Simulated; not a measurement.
# C₄H₇Al: a spread of methods and bases, part 2 of 2

Gaussian basis; the settings change from run to run. The steps go on from the part before.

## Step 7: PBEsol/def2-TZVPD

This run has atoms shaken by 0.03 Å, density fitting with def2-universal-jkfit.

The input, in.yaml:

```yaml
crystal:
  periodic: [false, false, false]
  atoms:
    - {symbol: C, position_ang: [-0.593262, 2.929839, 0.505612]}
    - {symbol: C, position_ang: [-0.294452, 1.796462, 0.327592]}
    - {symbol: Al, position_ang: [0.025255, -0.066663, -0.027954]}
    - {symbol: C, position_ang: [-0.853813, -1.411006, 1.195495]}
    - {symbol: C, position_ang: [1.144165, -0.529769, -1.520275]}
    - {symbol: H, position_ang: [-0.666122, 4.066718, 0.767379]}
    - {symbol: H, position_ang: [-0.078788, -1.983487, 1.670860]}
    - {symbol: H, position_ang: [-1.471629, -2.058459, 0.635851]}
    - {symbol: H, position_ang: [-1.370790, -0.965041, 1.981983]}
    - {symbol: H, position_ang: [2.122411, -0.075310, -1.309714]}
    - {symbol: H, position_ang: [0.790771, -0.124891, -2.448348]}
    - {symbol: H, position_ang: [1.202525, -1.641679, -1.661069]}
basis:
  gaussian: {orbitals: def2-TZVPD, fitting: {mean_field: def2-universal-jkfit}}
hamiltonian: {xc: {name: PBEsol}}
output: {forces: true}
```

The run is started by

```console
$ dft run in.yaml --threads 4 --pin off --events-out ev --progress --plain --max-ram 10444MiB
```

The program printed, cut to the lines that bear on the results:

```text
Functional definition: PBEsol
  name "PBEsol"
  cite "Perdew et al., Phys. Rev. Lett. 100, 136406 (2008) doi:10.1103/PhysRevLett.100.136406"
  cite "Perdew, Burke & Ernzerhof, Phys. Rev. Lett. 77, 3865 (1996) doi:10.1103/PhysRevLett.77.3865"
  parent pbesol
[...]
554 factors; integrals over basis functions are off by at most 3.9e-1 eV
[...]
mean field -10817.41114595 eV, -397.5325273089 hartree, gradient 6.6e-5 eV, S^2 0.000000; 0 other end points of the search recorded, 0 dependent functions left out
[...]
reference -10817.41120601 eV, -397.5325295163 hartree; 22, 22 occupied and 232, 232 virtual orbitals, 554 factors
Total energy: -10817.41120601 eV, -397.5325295163 hartree
Atom 0 at    -0.593262     2.929839     0.505612 Å, force    -0.688063     6.537059     1.421347 eV/Å
Atom 1 at    -0.294452     1.796462     0.327592 Å, force     0.821816    -3.946117    -0.742090 eV/Å
Atom 2 at     0.025255    -0.066663    -0.027954 Å, force    -0.826562    -0.336582     0.787982 eV/Å
Atom 3 at    -0.853813    -1.411006     1.195495 Å, force     1.978108     1.223499    -1.438479 eV/Å
Atom 4 at     1.144165    -0.529769    -1.520275 Å, force     0.089464    -1.084053     0.556881 eV/Å
Atom 5 at    -0.666122     4.066718     0.767379 Å, force    -0.086626    -2.586910    -0.692665 eV/Å
Atom 6 at    -0.078788    -1.983487     1.670860 Å, force     0.788676    -0.764518     0.255096 eV/Å
Atom 7 at    -1.471629    -2.058459     0.635851 Å, force    -1.001635    -1.081740    -0.775890 eV/Å
Atom 8 at    -1.370790    -0.965041     1.981983 Å, force    -1.354322     1.068829     1.480376 eV/Å
Atom 9 at     2.122411    -0.075310    -1.309714 Å, force     0.318588    -0.188295    -0.150827 eV/Å
Atom 10 at     0.790771    -0.124891    -2.448348 Å, force    -0.326678     0.534022    -0.870524 eV/Å
Atom 11 at     1.202525    -1.641679    -1.661069 Å, force     0.287234     0.624806     0.168792 eV/Å
Dipole moment:     0.073347    -0.033820    -0.029167 e Å
```

It took 2.7 s on 4 threads of Arm Neoverse V1, shared host; peak memory 0.46 GiB.

Largest force 6.725 eV/Å, dipole 0.41 D.

## Step 8: wB97X/pcseg-2

This run has atoms shaken by 0.08 Å.

The input, in.yaml:

```yaml
crystal:
  periodic: [false, false, false]
  atoms:
    - {symbol: C, position_ang: [-0.511468, 3.005790, 0.522938]}
    - {symbol: C, position_ang: [-0.214833, 1.774540, 0.346026]}
    - {symbol: Al, position_ang: [0.076572, -0.025173, 0.100046]}
    - {symbol: C, position_ang: [-0.760992, -1.242725, 1.155768]}
    - {symbol: C, position_ang: [1.054886, -0.488900, -1.411528]}
    - {symbol: H, position_ang: [-0.707599, 3.971839, 0.597404]}
    - {symbol: H, position_ang: [-0.113879, -2.091875, 1.567455]}
    - {symbol: H, position_ang: [-1.387315, -2.056209, 0.560650]}
    - {symbol: H, position_ang: [-1.522867, -0.863264, 1.921211]}
    - {symbol: H, position_ang: [2.252990, -0.321435, -1.390227]}
    - {symbol: H, position_ang: [0.737092, -0.149629, -2.350164]}
    - {symbol: H, position_ang: [1.178345, -1.528259, -1.595719]}
basis:
  gaussian: {orbitals: pcseg-2}
hamiltonian: {xc: {name: wB97X}}
```

Same command.

The program printed, cut to the lines that bear on the results:

```text
Functional definition: wB97X
  name "wB97X"
  cite "Chai & Head-Gordon, J. Chem. Phys. 128, 084106 (2008) doi:10.1063/1.2834918"
  cite "Becke, J. Chem. Phys. 107, 8554 (1997) doi:10.1063/1.475007"
[...]
  # The coefficients of nought are those of the uniform gas.
[...]
      + exact_x_lr(omega)
[...]
      + integral(e_c_pw_opposite_spin*poly(b97_u_opposite, 1, cos1, cos2, cos3, cos4))
1267 factors; their error is unknown
350 factors; integrals over basis functions are off by at most 1.2e-5 eV
[...]
mean field -10857.19204584 eV, -398.9944484154 hartree, gradient 7.2e-5 eV, S^2 0.000000; 0 other end points of the search recorded, 0 dependent functions left out
reference -10857.19200008 eV, -398.9944467339 hartree; 22, 22 occupied and 230, 230 virtual orbitals, 1267 factors
Total energy: -10857.19200008 eV, -398.9944467339 hartree
```

Run time: 6.5 s. Hardware: 4 threads of Arm Neoverse V1, shared host; peak memory 0.58 GiB.

## Step 9: SVWN5/pcseg-2

This run has charge +1, multiplicity 2, restricted open-shell orbitals, density fitting with def2-universal-jkfit, a grid of angular degree 47, high accuracy.

The input, in.yaml:

```yaml
crystal:
  periodic: [false, false, false]
  atoms:
    - {symbol: C, position_ang: [-0.511330, 2.973181, 0.516983]}
    - {symbol: C, position_ang: [-0.307982, 1.795970, 0.315601]}
    - {symbol: Al, position_ang: [0.008952, -0.070119, 0.001243]}
    - {symbol: C, position_ang: [-0.814840, -1.376176, 1.187557]}
    - {symbol: C, position_ang: [1.151390, -0.544346, -1.502384]}
    - {symbol: H, position_ang: [-0.690297, 4.009745, 0.693942]}
    - {symbol: H, position_ang: [-0.055502, -2.009492, 1.658967]}
    - {symbol: H, position_ang: [-1.470499, -2.051834, 0.627423]}
    - {symbol: H, position_ang: [-1.407070, -0.913801, 1.979880]}
    - {symbol: H, position_ang: [2.155804, -0.128248, -1.368920]}
    - {symbol: H, position_ang: [0.766045, -0.116693, -2.433800]}
    - {symbol: H, position_ang: [1.252329, -1.623188, -1.642493]}
basis:
  gaussian: {orbitals: pcseg-2, fitting: {mean_field: def2-universal-jkfit}, final_grid: {core_spheres: 20, valence_spheres: 16, degree: 47}}
total_charge: 1
magnetization: {spin_polarized: false, initial_magnetization: 1}
hamiltonian: {xc: {name: SVWN5}}
accuracy: high
```

Same command.

The program printed, cut to the lines that bear on the results:

```text
Functional definition: SVWN5
  name "SVWN5"
  cite "Dirac, Proc. Camb. Phil. Soc. 26, 376 (1930) doi:10.1017/S0305004100016108"
  cite "Slater, Phys. Rev. 81, 385 (1951) doi:10.1103/PhysRev.81.385"
  cite "Vosko, Wilk & Nusair, Can. J. Phys. 58, 1200 (1980) doi:10.1139/p80-159"
[...]
554 factors; integrals over basis functions are off by at most 1.1e0 eV
[...]
mean field -10781.65443125 eV, -396.2184922807 hartree, gradient 4.7e-8 eV, S^2 0.750000; 7 other end points of the search recorded, 0 dependent functions left out
reference -10781.65443650 eV, -396.2184924736 hartree; 22, 21 occupied and 230, 231 virtual orbitals, 554 factors
Total energy: -10781.65443650 eV, -396.2184924736 hartree
```

Run time: 8.5 s. Hardware: 4 threads of Arm Neoverse V1, shared host; peak memory 0.5 GiB.

## Step 10: r2SCAN/6-31G*

Options: charge +1, multiplicity 2, restricted open-shell orbitals, atoms shaken by 0.08 Å.

The input, in.yaml:

```yaml
crystal:
  periodic: [false, false, false]
  atoms:
    - {symbol: C, position_ang: [-0.573816, 2.959709, 0.419568]}
    - {symbol: C, position_ang: [-0.317127, 1.860557, 0.423385]}
    - {symbol: Al, position_ang: [0.120208, -0.026911, -0.077867]}
    - {symbol: C, position_ang: [-0.834333, -1.352375, 1.202212]}
    - {symbol: C, position_ang: [1.218447, -0.388737, -1.514010]}
    - {symbol: H, position_ang: [-0.645073, 4.185951, 0.844132]}
    - {symbol: H, position_ang: [-0.105738, -1.925261, 1.652929]}
    - {symbol: H, position_ang: [-1.484248, -1.998223, 0.671533]}
    - {symbol: H, position_ang: [-1.430975, -0.854044, 1.912689]}
    - {symbol: H, position_ang: [1.982098, -0.122806, -1.321998]}
    - {symbol: H, position_ang: [0.773350, -0.026137, -2.391999]}
    - {symbol: H, position_ang: [1.173761, -1.576762, -1.595252]}
basis:
  gaussian: {orbitals: "6-31G*"}
total_charge: 1
magnetization: {spin_polarized: false, initial_magnetization: 1}
hamiltonian: {xc: {name: r2SCAN}}
```

The command is unchanged.

The program printed, cut to the lines that bear on the results:

```text
Functional definition: r2SCAN
  name "r2SCAN"
  cite "Furness, Kaplan, Ning, Perdew & Sun, J. Phys. Chem. Lett. 11, 8208 (2020) doi:10.1021/acs.jpclett.0c02405"
  cite "Furness, Kaplan, Ning, Perdew & Sun, J. Phys. Chem. Lett. 11, 9248 (2020) doi:10.1021/acs.jpclett.0c03077"
  parent r2scan
[...]
1172 factors; their error is unknown
[...]
mean field -10840.61115420 eV, -398.3851118865 hartree, gradient 1.5e-5 eV, S^2 0.750000; 7 other end points of the search recorded, 0 dependent functions left out
reference -10840.61116696 eV, -398.3851123557 hartree; 22, 21 occupied and 71, 72 virtual orbitals, 1172 factors
Total energy: -10840.61116696 eV, -398.3851123557 hartree
```

Run time: 11 s. Hardware: 4 threads of Arm Neoverse V1, shared host; peak memory 0.46 GiB.

## Step 11: All runs side by side

```
             level  charge  multiplicity  geometry  functions  energy (eV)   time
r2SCANh/def2-mTZVP       0             1    shaken        119   -10855.195  2.1 s
  RPA/ANO-RCC-VTZP       0             1    scaled        252   -10842.343   11 s
     RPA/def2-TZVP       0             3    shaken        203   -10833.606   20 s
      PBEsol/6-31G       0             1   relaxed         63   -10814.308  2.4 s
  SVWN5/def2-TZVPD       0             1   relaxed        254   -10790.777  2.1 s
 PBEsol/def2-TZVPD       0             1    shaken        254   -10817.411  2.7 s
     wB97X/pcseg-2       0             1    shaken        252   -10857.192  6.5 s
     SVWN5/pcseg-2       1             2   relaxed        252   -10781.654  8.5 s
     r2SCAN/6-31G*       1             2    shaken         93   -10840.611   11 s
```

## Step 12: What came out

What follows sums up all 2 parts.

```
                                         quantity                    value
                                             runs                        9
                                         quickest  SVWN5/def2-TZVPD, 2.1 s
                                          slowest      RPA/def2-TZVP, 20 s
spread of total energies, same state and geometry                  23.5 eV
                  dipole, same state and geometry           0.30 to 0.34 D
```

In words: RPA/def2-TZVP took 10 times as long as SVWN5/def2-TZVPD. The jobs differ in tasks and options as well as level. Total energies at one charge and spin differ by 24 eV between levels, so only differences within one level mean anything. At the PBE0-D4/def2-TZVP geometry and in the same state, runs without warnings or point charges leave forces up to 2.22 eV/Å (PBEsol/6-31G), against 6.7 eV/Å where the atoms were moved.
